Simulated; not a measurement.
# The series with 56 electrons, Ba to Md⁴⁵⁺

An exercise on one series of results from a longer session: the logs are not shown, and one member is left open.

Method: Dirac Kohn-Sham, PBE, spin-unpolarised, spherical densities, finite nucleus; open shells fill j = l - 1/2 first. Code: a radial shooting solver on a logarithmic mesh, Libxc functionals.

## The system

```
electrons     : 56
ions          : Ba, Pr³⁺, Sm⁶⁺, Tb⁹⁺, Er¹²⁺, Lu¹⁵⁺, W¹⁸⁺, Ir²¹⁺, Hg²⁴⁺, Bi²⁷⁺, Rn³⁰⁺, Ac³³⁺, U³⁶⁺, Am³⁹⁺, Cf⁴²⁺, Md⁴⁵⁺
configuration : NIST ground configuration of each
```

Set-up of the first run:

Input:

```text
Z 56
configuration [Xe] 6s2
relativity Dirac
functional pbe,pbe
spin unpolarised
j_filling energy
nucleus finite rms 4.8378 fm
c 137.035999084
```

Among the steps run: Ba, [Xe] 6s2; Pr³⁺, [Xe] 4f2; Sm⁶⁺, [Kr] 4d10 4f4 5s2 5p4; Tb⁹⁺, [Kr] 4d10 4f6 5s2 5p2; Er¹²⁺, [Kr] 4d10 4f8 5s2; Lu¹⁵⁺, [Kr] 4d10 4f10; W¹⁸⁺, [Kr] 4d10 4f10; Ir²¹⁺, [Kr] 4d10 4f10; Hg²⁴⁺, [Kr] 4d10 4f10; Bi²⁷⁺, [Kr] 4d10 4f10; Rn³⁰⁺, [Kr] 4d10 4f10; Ac³³⁺, [Kr] 4d10 4f10; U³⁶⁺, [Kr] 4d10 4f10; Am³⁹⁺, [Kr] 4d10 4f10; Cf⁴²⁺, [Kr] 4d10 4f10; Md⁴⁵⁺, [Kr] 4d10 4f10.

One table of the session follows, with a row left open; its other results are not shown here.

```
  ion  E (hartree)  ε(4d3/2) (eV)  ε(4d5/2) (eV)  ε(5s1/2, empty in some) (eV)  ε(5p1/2, empty in some) (eV)
   Ba   -8138.9916        -91.126        -88.512                       -33.630                       -20.165
 Pr³⁺   -9240.7665        -142.55        -138.90                       -65.484                       -49.153
 Sm⁶⁺  -10425.1304        -216.26        -211.35                       -116.83                       -96.847
 Tb⁹⁺  -11695.6318        -302.27        -295.83                       -177.99                       -154.21
Er¹²⁺  -13054.0582        -401.88        -393.58                       -249.50                       -221.69
Lu¹⁵⁺  -14501.3578        -515.51        -504.98                       -331.74                       -299.70
 W¹⁸⁺  -16042.0538        -662.29        -648.76                       -432.47                       -395.48
Ir²¹⁺  -17676.8206        -826.35        -809.21                       -545.50                       -503.43
Hg²⁴⁺  -19408.6702        -1007.4        -985.94                       -670.93                       -623.64
Bi²⁷⁺  -21241.0598        -1205.3        -1178.7                       -808.94                       -756.30
Rn³⁰⁺            ?              ?              ?                             ?                             ?
Ac³³⁺  -25223.4311        -1651.5        -1612.0                       -1123.9                       -1060.1
 U³⁶⁺  -27382.3827        -1899.8        -1852.4                       -1301.6                       -1232.0
Am³⁹⁺  -29661.4443        -2165.0        -2108.5                       -1493.4                       -1417.9
Cf⁴²⁺  -32067.6419        -2447.3        -2380.4                       -1700.0                       -1618.4
Md⁴⁵⁺  -34607.1934        -2746.7        -2667.9                       -1921.8                       -1834.0
```

Q: Estimate the row for Rn³⁰⁺ from the others.

The run gave: E (hartree): -23177.5909; ε(4d3/2) (eV): -1420.0; ε(4d5/2) (eV): -1387.5; ε(5s1/2, empty in some) (eV): -959.81; ε(5p1/2, empty in some) (eV): -901.68. In the column «E (hartree)» it lies between Ac³³⁺ (-25223.4311) and Bi²⁷⁺ (-21241.0598).

In words: Between Ba and Md⁴⁵⁺, 4d5/2 binds 30.1 times more strongly and its mean radius falls by a factor 2.70. The order of these tabulated levels, which need not hold every outer shell, does not change along the series.

Run times: 16 timed runs behind this needed 0.17 to 0.21 s of wall time each (median 0.18 s), on one thread (processor not recorded).
